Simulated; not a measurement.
# In2Sb: tests of the settings, part 2 of 2

This session on In2Sb sets out to sweep the length of the Broyden history, then sweep the mixing preconditioner.

DFT PBEsol, scalar-relativistic, plane waves, PAW. The steps go on from the part before.

## 7. The sweep of the length of the Broyden history side by side

All start from plain superposed atomic densities. The mixer is switched to Broyden's for this series.

```tsv
length of the Broyden history	converged	SCF cycles	energy above the lowest (meV/atom)	CPU time
2	yes	10	0.00	86 s
3	yes	10	0.00	87 s
5	yes	9	0.00	75 s
16	yes	9	0.00	78 s
```

CPU times come from a shared host, so they are rough.

Residual dr2 (eV) at cycles 1, 3, 5 and 9:

```tsv
length of the Broyden history	1	3	5	9
2	6.7e-01	1.5e-02	4.9e-04	2.0e-07
3	6.7e-01	1.5e-02	4.1e-04	1.7e-07
5	6.7e-01	1.5e-02	4.1e-04	1.7e-08
16	6.7e-01	1.5e-02	4.1e-04	3.0e-08
```

## 8. Mixing preconditioner: kerker

Contents of input.yaml:

```yaml
crystal:
  lattice:
    - [5.3799042018, 0.0, 0.0]
    - [-2.6899521009, 4.6591337087, 0.0]
    - [0.0, 0.0, 6.722552]
  atoms:
    - { symbol: In, position: [0.6666666667, 0.3333333333, 0.25] }
    - { symbol: In, position: [0.3333333333, 0.6666666667, 0.75] }
    - { symbol: In, position: [0.0, 0.0, 0.5] }
    - { symbol: In, position: [0.0, 0.0, 0.0] }
    - { symbol: Sb, position: [0.6666666667, 0.3333333333, 0.75] }
    - { symbol: Sb, position: [0.3333333333, 0.6666666667, 0.25] }
basis:
  ecutwfc: 420
kpoints:
  mp_grid: { grid: [12, 12, 6] }
hamiltonian:
  xc: pbesol
scf:
  occupations: { method: gaussian, width: 0.1 }
  mixing: { preconditioner: kerker }
  max_iter: 120
  lower_state_search: "off"
  initial_density: { chi_scale: 0, normalization: atom }
output:
  forces: true
  stress: true
  eigenvalues: true
```

The run is started by

```console
$ dft run input.yaml --threads 1 --pin off --max-ram 2560MiB --backend cpu --events-out ev --progress --plain --runs-dir out
```

What it wrote, shortened:

```text
Warning: RAYON_NUM_THREADS=1 ignored (pool sized by the plan → 1); use --threads N
[...]
Pseudopotentials: kind: paw
Pseudopotential: In, paw, valence charge 13, recommended cutoff 420 eV (normal), In.paw
Pseudopotential: Sb, paw, valence charge 15, recommended cutoff 420 eV (normal), Sb.paw
Functional definition: PBEsol
[...]
Crystal: 6 atoms, lattice volume = 168.505 Å³
Basis set: ecut = 420 eV, 3281 PW (Γ), exchange–correlation on 72×72×90 points (8 copies of the dense FFT grid, shifted against one another)
Bands: 50, of which v1, the nominal top of the filled ones, is band 41 counted from 1 (40 counted from 0)
Symmetry: 24 space group operations
Space group: P63/mmc (ITA 194), of the structure as read, at distance tolerance 5.5e-5 Å
k-points: 76 of 864
[...]
SCF iter   1: F=—  HF=-34917.970571 eV  |F-HF|=—  |Δ(HF+E_count)|=         —  Δρ=1.40e-2  dr2=6.67e-1  ethr=3.10e-3  ⟨swp⟩=6.9  Hψ=16063  notcnv=0  defer=3
[...]
SCF iter   8: F=-34917.721932 eV  HF=-34917.721932 eV  |F-HF|=1.34e-8  |Δ(HF+E_count)|=   2.26e-8  Δρ=2.95e-6  dr2=2.52e-8  ethr=1.22e-10  ⟨swp⟩=10.8  Hψ=17378  notcnv=0
[...]
SCF converged after 8 iterations
Free energy (F): -34917.721932 eV
[...]
E sigma→0 (E₀):  -34917.712315 eV
Entropy (-TS):   -0.019235 eV (-3.206 meV/atom)
Fermi energy:    9.692309 eV
[...]
--- Forces (eV/Å), atoms counted from 1 ---
  atom   1  In    -0.00000000     0.00000000     0.00000000
  atom   2  In     0.00000000    -0.00000000     0.00000000
  atom   3  In     0.00000000     0.00000000     0.00000000
  atom   4  In     0.00000000    -0.00000000     0.00000000
  atom   5  Sb     0.00000000     0.00000000     0.00000000
  atom   6  Sb     0.00000000    -0.00000000     0.00000000
[...]
--- Stress (GPa, compression-positive) ---
       -2.082056       0.000000       0.000000
        0.000000      -2.082056       0.000000
        0.000000       0.000000      -3.504574
  P = ⅓ Tr σ = -2.5562 GPa (-25.562 kbar)
--- Band table (eV; the first three rows and the last of 76) ---
[...]
```

Run time: 73 s. Hardware: 1 thread of Intel Xeon at 2.50GHz (Skylake/Cascade Lake), shared host; peak memory 0.7 GiB.

This run gives -5819.6187 eV/atom at zero smearing, pressure -2.56 GPa and no gap on the mesh.

## 9. Mixing preconditioner set to ldos

Changes to input.yaml since step 8:

```diff
@@ -20,3 +20,3 @@
   occupations: { method: gaussian, width: 0.1 }
-  mixing: { preconditioner: kerker }
+  mixing: { preconditioner: ldos }
   max_iter: 120
```

The run is started by

```console
$ dft run input.yaml --threads 1 --pin off --max-ram 2560MiB --backend cpu --events-out ev --progress --plain --runs-dir out
```

What it wrote, shortened:

```text
Warning: RAYON_NUM_THREADS=1 ignored (pool sized by the plan → 1); use --threads N
[...]
[... 4 set-up lines as earlier in the session ...]
[...]
Crystal: 6 atoms, lattice volume = 168.505 Å³
Basis set: ecut = 420 eV, 3281 PW (Γ), exchange–correlation on 72×72×90 points (8 copies of the dense FFT grid, shifted against one another)
Bands: 50, of which v1, the nominal top of the filled ones, is band 41 counted from 1 (40 counted from 0)
[... 2 set-up lines as earlier in the session ...]
k-points: 76 of 864
[...]
SCF iter   1: F=—  HF=-34917.970571 eV  |F-HF|=—  |Δ(HF+E_count)|=         —  Δρ=1.40e-2  dr2=6.67e-1  ethr=3.10e-3  ⟨swp⟩=6.9  Hψ=16063  notcnv=0  defer=3
[...]
SCF iter   8: F=-34917.721932 eV  HF=-34917.721932 eV  |F-HF|=4.54e-9  |Δ(HF+E_count)|=   2.15e-9  Δρ=1.31e-6  dr2=4.98e-9  ethr=3.32e-11  ⟨swp⟩=2.0  Hψ=13197  notcnv=0
[...]
SCF converged after 8 iterations
Free energy (F): -34917.721932 eV
[...]
E sigma→0 (E₀):  -34917.712315 eV
Entropy (-TS):   -0.019234 eV (-3.206 meV/atom)
Fermi energy:    9.692316 eV
[...]
--- Forces (eV/Å), atoms counted from 1 ---
  atom   1  In    -0.00000000     0.00000000     0.00000000
  atom   2  In    -0.00000000    -0.00000000     0.00000000
  atom   3  In     0.00000000     0.00000000     0.00000000
  atom   4  In     0.00000000     0.00000000     0.00000000
  atom   5  Sb    -0.00000000     0.00000000     0.00000000
  atom   6  Sb     0.00000000    -0.00000000     0.00000000
[...]
--- Stress (GPa, compression-positive) ---
       -2.082121       0.000000       0.000000
       -0.000000      -2.082121       0.000000
        0.000000       0.000000      -3.504647
  P = ⅓ Tr σ = -2.5563 GPa (-25.563 kbar)
--- Band table (eV; the first three rows and the last of 76) ---
[...]
```

It took 1.7 min on 1 thread of Intel Xeon at 2.50GHz (Skylake/Cascade Lake), shared host; peak memory 0.71 GiB.

Result: -5819.6187 eV/atom at zero smearing, pressure -2.56 GPa and no gap on the mesh.

## 10. Mixing preconditioner set to local-kerker

Changes to input.yaml since step 9:

```diff
@@ -20,3 +20,3 @@
   occupations: { method: gaussian, width: 0.1 }
-  mixing: { preconditioner: ldos }
+  mixing: { preconditioner: local_kerker }
   max_iter: 120
```

The run is started by

```console
$ dft run input.yaml --threads 1 --pin off --max-ram 2560MiB --backend cpu --events-out ev --progress --plain --runs-dir out
```

What it wrote, shortened:

```text
Warning: RAYON_NUM_THREADS=1 ignored (pool sized by the plan → 1); use --threads N
[...]
[... 4 set-up lines as earlier in the session ...]
[...]
Crystal: 6 atoms, lattice volume = 168.505 Å³
Basis set: ecut = 420 eV, 3281 PW (Γ), exchange–correlation on 72×72×90 points (8 copies of the dense FFT grid, shifted against one another)
Bands: 50, of which v1, the nominal top of the filled ones, is band 41 counted from 1 (40 counted from 0)
[... 2 set-up lines as earlier in the session ...]
k-points: 76 of 864
[...]
SCF iter   1: F=—  HF=-34917.970571 eV  |F-HF|=—  |Δ(HF+E_count)|=         —  Δρ=1.40e-2  dr2=6.67e-1  ethr=3.10e-3  ⟨swp⟩=6.9  Hψ=16063  notcnv=0  defer=3
[...]
SCF iter   7: F=-34917.721932 eV  HF=-34917.721932 eV  |F-HF|=1.70e-9  |Δ(HF+E_count)|=   4.60e-9  Δρ=1.96e-6  dr2=6.12e-9  ethr=1.22e-10  ⟨swp⟩=10.6  Hψ=17308  notcnv=0
[...]
SCF converged after 7 iterations
Free energy (F): -34917.721932 eV
[...]
E sigma→0 (E₀):  -34917.712315 eV
Entropy (-TS):   -0.019235 eV (-3.206 meV/atom)
Fermi energy:    9.692319 eV
[...]
--- Forces (eV/Å), atoms counted from 1 ---
  atom   1  In     0.00000000     0.00000000     0.00000000
  atom   2  In     0.00000000    -0.00000000     0.00000000
  atom   3  In     0.00000000     0.00000000     0.00000000
  atom   4  In     0.00000000    -0.00000000     0.00000000
  atom   5  Sb     0.00000000     0.00000000     0.00000000
  atom   6  Sb     0.00000000    -0.00000000     0.00000000
[...]
--- Stress (GPa, compression-positive) ---
       -2.082119      -0.000000       0.000000
        0.000000      -2.082119       0.000000
        0.000000       0.000000      -3.504661
  P = ⅓ Tr σ = -2.5563 GPa (-25.563 kbar)
--- Band table (eV; the first three rows and the last of 76) ---
[...]
```

Wall time 70 s (1 thread of Intel Xeon at 2.50GHz (Skylake/Cascade Lake), shared host); peak memory 0.7 GiB.

This run gives -5819.6187 eV/atom at zero smearing, pressure -2.56 GPa and no gap on the mesh.

## 11. Mixing preconditioner: resta

Changes to input.yaml since step 10:

```diff
@@ -20,3 +20,3 @@
   occupations: { method: gaussian, width: 0.1 }
-  mixing: { preconditioner: local_kerker }
+  mixing: { preconditioner: resta, eps_inf: 10 }
   max_iter: 120
```

The run is started by

```console
$ dft run input.yaml --threads 1 --pin off --max-ram 2560MiB --backend cpu --events-out ev --progress --plain --runs-dir out
```

What it wrote, shortened:

```text
Warning: RAYON_NUM_THREADS=1 ignored (pool sized by the plan → 1); use --threads N
[...]
[... 4 set-up lines as earlier in the session ...]
[...]
Crystal: 6 atoms, lattice volume = 168.505 Å³
Basis set: ecut = 420 eV, 3281 PW (Γ), exchange–correlation on 72×72×90 points (8 copies of the dense FFT grid, shifted against one another)
Bands: 50, of which v1, the nominal top of the filled ones, is band 41 counted from 1 (40 counted from 0)
[... 2 set-up lines as earlier in the session ...]
k-points: 76 of 864
[...]
SCF iter   1: F=—  HF=-34917.970571 eV  |F-HF|=—  |Δ(HF+E_count)|=         —  Δρ=1.40e-2  dr2=6.67e-1  ethr=3.10e-3  ⟨swp⟩=6.9  Hψ=16063  notcnv=0  defer=3
[...]
SCF iter   7: F=-34917.721932 eV  HF=-34917.721932 eV  |F-HF|=4.23e-9  |Δ(HF+E_count)|=   5.39e-7  Δρ=5.78e-6  dr2=4.50e-8  ethr=1.22e-10  ⟨swp⟩=9.1  Hψ=20869  notcnv=0
[...]
SCF converged after 7 iterations
Free energy (F): -34917.721932 eV
[...]
E sigma→0 (E₀):  -34917.712315 eV
Entropy (-TS):   -0.019235 eV (-3.206 meV/atom)
Fermi energy:    9.692328 eV
[...]
--- Forces (eV/Å), atoms counted from 1 ---
  atom   1  In     0.00000000     0.00000000     0.00000000
  atom   2  In     0.00000000    -0.00000000     0.00000000
  atom   3  In     0.00000000     0.00000000     0.00000000
  atom   4  In     0.00000000     0.00000000     0.00000000
  atom   5  Sb     0.00000000     0.00000000     0.00000000
  atom   6  Sb    -0.00000000    -0.00000000     0.00000000
[...]
--- Stress (GPa, compression-positive) ---
       -2.082143       0.000000       0.000000
        0.000000      -2.082143       0.000000
        0.000000       0.000000      -3.504720
  P = ⅓ Tr σ = -2.5563 GPa (-25.563 kbar)
--- Band table (eV; the first three rows and the last of 76) ---
[...]
```

Run time: 76 s. Hardware: 1 thread of Intel Xeon at 2.50GHz (Skylake/Cascade Lake), shared host; peak memory 0.7 GiB.

Result: -5819.6187 eV/atom at zero smearing, pressure -2.56 GPa and no gap on the mesh.

## 12. Summary: the mixing preconditioner

All start from plain superposed atomic densities.

```tsv
mixing preconditioner	converged	SCF cycles	energy above the lowest (meV/atom)	CPU time
kerker	yes	8	0.00	74 s
ldos	yes	8	0.00	1.7 min
local-kerker	yes	7	0.00	70 s
resta	yes	7	0.00	76 s
```

CPU times come from a shared host, so they are rough.

Residual dr2 (eV) at cycles 1, 3, 5 and 9:

```tsv
mixing preconditioner	1	3	5	9
kerker	6.7e-01	1.4e-02	7.4e-05	done
ldos	6.7e-01	2.5e-02	1.4e-04	done
local-kerker	6.7e-01	6.8e-03	6.2e-06	done
resta	6.7e-01	1.0e-02	2.0e-05	done
```

## 13. What came out

This closing draws on all 2 parts.

| quantity | value |
| --- | --- |
| fewest cycles, length of the Broyden history | 9 with 5 and 16 |
| fewest cycles, mixing preconditioner | 7 with local-kerker and resta |

In words: Cycles by length of the Broyden history: 9 for 5 and 16, up to 10 for 2 and 3. A difference of one cycle can be an accident of the threshold. All converged runs end on the same energy: here the setting changes the path, not the answer. Cycles by mixing preconditioner: 7 for local-kerker and resta, up to 8 for kerker and ldos. The converged energies agree, as they must where the state is the same. Spin-orbit coupling is left out for Sb.
